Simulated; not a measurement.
# AlSiGeH (singlet): relaxing a cheap start

Aim: relax a generated start of AlSiGeH (singlet) and see which bonds hold.

Program: an electronic-structure code, Gaussian basis. Level of theory: RKS PBE0/def2-TZVP. These are calculated values, not measurements.

## Step 1: Where the work starts

4 atoms, charge 0, spin multiplicity 1.

Atoms are counted from 1 here; the program's logs count them from 0.

Bond lengths: Al1–Si2 2.400 Å, Si2–Ge3 2.268 Å. Angles: Al1–Si2–Ge3 108.8°.

As a file:

```tsv
atom	x (Å)	y (Å)	z (Å)
Al1	-2.5878	0.2981	0.0006
Si2	-0.6139	-1.0667	-0.0037
Ge3	1.2079	0.2839	0.0011
H4	-0.6752	1.2856	0.0043
```

The start was built by rule and, where that kept it together, relaxed with GFN2-xTB. Sticks and bond lists go by distance. No spin-orbit coupling is included. 

## Step 2: The run

File in.yaml:

```yaml
crystal:
  periodic: [false, false, false]
  atoms:
    - {symbol: Al, position_ang: [-2.587763, 0.298110, 0.000639]}
    - {symbol: Si, position_ang: [-0.613872, -1.066704, -0.003712]}
    - {symbol: Ge, position_ang: [1.207919, 0.283861, 0.001139]}
    - {symbol: H, position_ang: [-0.675164, 1.285556, 0.004269]}
basis:
  gaussian: {orbitals: def2-TZVP}
hamiltonian: {xc: pbe0}
relax: {f_tol: 0.004, max_steps: 80}
```

Started as:

```sh
dft run in.yaml --threads 1 --pin off --events-out ev --progress --plain --max-ram 2176MiB
```

The program printed (excerpt; [...] marks lines left out):

```text
Functional definition: PBE0
  name "PBE0"
  cite "Adamo & Barone, J. Chem. Phys. 110, 6158 (1999) doi:10.1063/1.478522"
  cite "Perdew, Burke & Ernzerhof, Phys. Rev. Lett. 77, 3865 (1996) doi:10.1103/PhysRevLett.77.3865"
  parent pbe
[...]
992 factors; their error is unknown
[...]
mean field -70992.70601396 eV, -2608.9338254285 hartree, gradient 2.2e-5 eV, S^2 0.000000; 0 other end points of the search recorded, 0 dependent functions left out
[...]
reference -70992.70603709 eV, -2608.9338262787 hartree; 30, 30 occupied and 98, 98 virtual orbitals, 992 factors
relax step   1: F+E_penalty+E_count = -70992.70601396 eV  Δ(F+E_penalty+E_count) = +0.000e0 eV  max|allowed force component| = 1.797e0 eV/Å  Δτ_max = 0.0000 Å  (32 SCF iters, accepted)
[...]
relax step   7: F+E_penalty+E_count = -70993.65199696 eV  Δ(F+E_penalty+E_count) = -1.924e-4 eV  max|allowed force component| = 1.339e-2 eV/Å  Δτ_max = 0.0105 Å  (34 SCF iters, accepted)
[...]
relax step   8: F+E_penalty+E_count = -70993.65206449 eV  Δ(F+E_penalty+E_count) = -6.753e-5 eV  max|allowed force component| = 9.265e-4 eV/Å  Δτ_max = 0.0088 Å  (34 SCF iters, accepted)
992 factors; their error is unknown
mean field -70993.65206449 eV, -2608.9685921444 hartree, gradient 1.5e-5 eV, S^2 0.000000; 1 other end points of the search recorded, 0 dependent functions left out
[...]
reference -70993.65208698 eV, -2608.9685929709 hartree; 30, 30 occupied and 98, 98 virtual orbitals, 992 factors
Total energy: -70993.65208698 eV, -2608.9685929709 hartree
Atom 0 at    -2.824248     0.348766     0.000777 Å, force    -0.000926    -0.000441    -0.000002 eV/Å
Atom 1 at    -0.605931    -0.796737    -0.002794 Å, force     0.000673     0.000773     0.000003 eV/Å
Atom 2 at     1.273749     0.399723     0.001542 Å, force    -0.000508    -0.000763    -0.000003 eV/Å
Atom 3 at    -0.512451     0.849072     0.002810 Å, force     0.000762     0.000430     0.000002 eV/Å
Dipole moment:    -0.235296    -0.045714    -0.000189 e Å
```

It took 1.8 min on 1 thread of AMD EPYC, shared host; peak memory 0.28 GiB.

The steps of the relaxation:

```tsv
step	energy from step 1 (eV)	largest force component (eV/Å)
1	0.0000	1.7969
2	-0.4994	1.4835
3	-0.8606	0.7767
4	-0.8682	1.3502
5	-0.9447	0.1172
6	-0.9458	0.0123
7	-0.9460	0.0134
8	-0.9460	0.0009
```

Bond lengths before and after, largest changes first:

```tsv
bond	before (Å)	after (Å)	change (Å)
Si2–H4	2.353	1.648	-0.705
Ge3–H4	2.133	1.842	-0.291
Al1–Si2	2.400	2.497	+0.097
Si2–Ge3	2.268	2.228	-0.040
```

Mulliken charges at the end point, from the report:

```tsv
atom	value (e)
Al1	0.21
Si2	-0.23
Ge3	-0.02
H4	0.04
```

At the end: Bond lengths: Al1–Si2 2.497 Å, Si2–Ge3 2.228 Å, Si2–H4 1.648 Å, Ge3–H4 1.842 Å. Angles: Al1–Si2–Ge3 120.2°, Al1–Si2–H4 65.9°, Ge3–Si2–H4 54.3°, Si2–Ge3–H4 46.6°, Si2–H4–Ge3 79.1°.

## Step 3: Outcome

| quantity | value |
| --- | --- |
| steps | 8 |
| energy gained | 0.946 eV |
| shift from the start (rms) | 0.303 Å |
| total energy | -70993.6521 eV |
| dipole moment | 1.15 D |

In words: By distance, Si2–H4, Ge3–H4 formed. Si2–H4 went from 2.353 to 1.648 Å. No vibrations were run, so this is a stationary point, not a proven minimum, and this spin need not be the ground state's.
